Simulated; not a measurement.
# ScCo: elastic constants

This session takes ScCo and sets out to get the elastic tensor.

Program: an electronic-structure code. Level of theory: DFT LDA, scalar-relativistic, plane waves, PAW. These are calculated values, not measurements.

4 further runs of the same task are left out: 4 set aside as unsound or not needed.

## 1. The structure to begin with

Symmetry: Pm-3m, No. 221, cubic system. Conventional cell: a = 3.034 Å, b = 3.034 Å, c = 3.034 Å, α = 90.00°, β = 90.00°, γ = 90.00°. Sc (site symmetry m-3m) is surrounded by 8 Co at 2.63 Å. Around Co (site symmetry m-3m) lie 8 Sc at 2.63 Å.

Structure file:

```
CELL_PARAMETERS angstrom
3.03402 0.00000 0.00000
0.00000 3.03402 0.00000
0.00000 0.00000 3.03402
ATOMIC_POSITIONS crystal
Sc 0.50000 0.50000 0.50000
Co 0.00000 0.00000 0.00000
```

It is the result of an earlier relaxation at this level (volume 13.96 Å³/atom; gap on the mesh: none (metal)).

## 2. Elastic constants, atoms relaxed

input.yaml

```yaml
crystal:
  lattice:
    - [3.0340249189, 0.0, 0.0]
    - [0.0, 3.0340249189, 0.0]
    - [0.0, 0.0, 3.0340249189]
  atoms:
    - { symbol: Sc, position: [0.5, 0.5, 0.5] }
    - { symbol: Co, position: [0.0, 0.0, 0.0] }
basis:
  ecutwfc: 420
kpoints:
  mp_grid: { grid: [14, 14, 14] }
hamiltonian:
  xc: lda
scf:
  occupations: { method: fermi_dirac, width: 0.15 }
output:
  forces: true
  stress: true
  eigenvalues: true
elastic:
  mode: relaxed_ion
  amplitude: 0.005
```

Command:

```console
dft run input.yaml --threads 1 --pin off --max-ram 3072MiB --backend cpu --events-out ev --progress --plain --runs-dir out
```

Output, cut to the lines that bear on the results:

```text
Warning: RAYON_NUM_THREADS=1 ignored (pool sized by the plan → 1); use --threads N
band count auto-derived: 20 (N_el = 28.0; filled up to band 14; 18 by the electrons, moments and atoms)
[...]
Pseudopotentials: kind: paw
Pseudopotential: Sc, paw, valence charge 11, recommended cutoff 420 eV (normal), Sc.paw
Pseudopotential: Co, paw, valence charge 17, recommended cutoff 420 eV (normal), Co.paw
Functional definition: SPW92
[...]
Crystal: 2 atoms, lattice volume = 27.929 Å³
Basis set: ecut = 420 eV, 515 PW (Γ)
Bands: 20, of which v1, the nominal top of the filled ones, is band 14 counted from 1 (13 counted from 0)
Symmetry: 48 space group operations
Space group: Pm-3m (ITA 221), of the structure as read, at distance tolerance 3.0e-5 Å
k-points: 120 of 2744
[...]
SCF iter   1: F=—  HF=-7152.664242 eV  |F-HF|=—  |Δ(HF+E_count)|=         —  Δρ=1.53e-2  dr2=3.20e-2  ethr=1.77e-3  ⟨swp⟩=3.9  Hψ=8993  notcnv=0
[...]
SCF iter   5: F=-7152.661079 eV  HF=-7152.661079 eV  |F-HF|=0.00e0  |Δ(HF+E_count)|=  2.73e-12  Δρ=1.04e-8  dr2=1.41e-14  ethr=1.00e-12  ⟨swp⟩=3.8  Hψ=25014  notcnv=0
[...]
SCF converged after 9 iterations
Free energy (F): -7152.661206 eV
[...]
E sigma→0 (E₀):  -7152.620970 eV
Entropy (-TS):   -0.080473 eV (-40.236 meV/atom)
Fermi energy:    15.341047 eV
[...]
--- Forces (eV/Å), atoms counted from 1 ---
  atom   1  Sc     0.00000000    -0.00000000    -0.00000000
  atom   2  Co     0.00000000     0.00000000     0.00000000
[...]
  moduli (Voigt/Reuss/Hill, GPa): K = 143.22/143.22/143.22   G = 58.15/58.02/58.09   E = 153.51   ν = 0.321
  mechanically stable: yes (min eigenvalue of sym C = 55.87 GPa)
  strain η (Voigt 11):  stress-route row diagonal C_11 = 225.33 GPa, energy-path curvature d²(F+E_count+ΔE)/dδ²/Ω₀ = 225.40 GPa
    cells at ±δ against ±2δ: C11 225.39 and 225.56 GPa, apart by 0.08 % of the column's largest entry
         δ    σ_11 (GPa)             F (eV)   n_scf  n_hpsi   n_pw
    -1.000e-2      -2.3261       -7152.6592022       9  104540    554   relax 0 steps, max|allowed force component| 5.32e-30 eV/Å
    -5.000e-3      -1.1419       -7152.6607114       4   80128    554   relax 0 steps, max|allowed force component| 1.58e-30 eV/Å
     5.000e-3       1.1119       -7152.6607137       4   78907    564   relax 0 steps, max|allowed force component| 3.87e-29 eV/Å
     1.000e-2       2.1852       -7152.6592727       8   86639    568   relax 0 steps, max|allowed force component| 6.71e-30 eV/Å
  strain η (Voigt 23):  stress-route row diagonal C_44 = 55.87 GPa, energy-path curvature d²(F+E_count+ΔE)/dδ²/Ω₀ = 55.96 GPa
    cells at ±δ against ±2δ: C44 55.88 and 55.89 GPa, apart by 0.03 % of the column's largest entry
         δ    σ_23 (GPa)             F (eV)   n_scf  n_hpsi   n_pw
    -1.000e-2      -0.5589       -7152.6607158       8  183996    558   relax 0 steps, max|allowed force component| 3.16e-30 eV/Å
    -5.000e-3      -0.2794       -7152.6610792       5  126802    558   relax 0 steps, max|allowed force component| 5.36e-29 eV/Å
     5.000e-3       0.2794       -7152.6610792       5  126545    558   relax 0 steps, max|allowed force component| 1.40e-28 eV/Å
     1.000e-2       0.5589       -7152.6607158       7  139033    558   relax 0 steps, max|allowed force component| 1.26e-29 eV/Å
```

It took 73 s on 1 thread of Arm Neoverse V2, shared host; peak memory 0.51 GiB.

What follows for a polycrystal (Hill averages; density 6.177 g/cm³):

| quantity | value |
| --- | --- |
| bulk modulus B | 143.2 GPa |
| shear modulus G | 58.1 GPa |
| B/G | 2.47 |
| universal anisotropy index | 0.01 |
| sound speeds v_l, v_t | 5977, 3067 m/s |
| Debye temperature Θ | 425 K |

## 3. Results

```
                    quantity             value
 C11, C12, C44 (relaxed-ion)  225, 102, 56 GPa
B, G, E (Hill) (relaxed-ion)  143, 58, 154 GPa
 Poisson ratio (relaxed-ion)              0.32
           Debye temperature             425 K
```

**Reading.** It is stable against strain: the least eigenvalue of C is 56 GPa. By Pugh's rule of thumb B/G = 2.47 (over 1.75) points to a ductile solid; the elastic response is close to isotropic. The final runs have no spin polarisation, so no magnetic state was tried and one may lie lower. For a metal these values are sensitive to the k mesh.
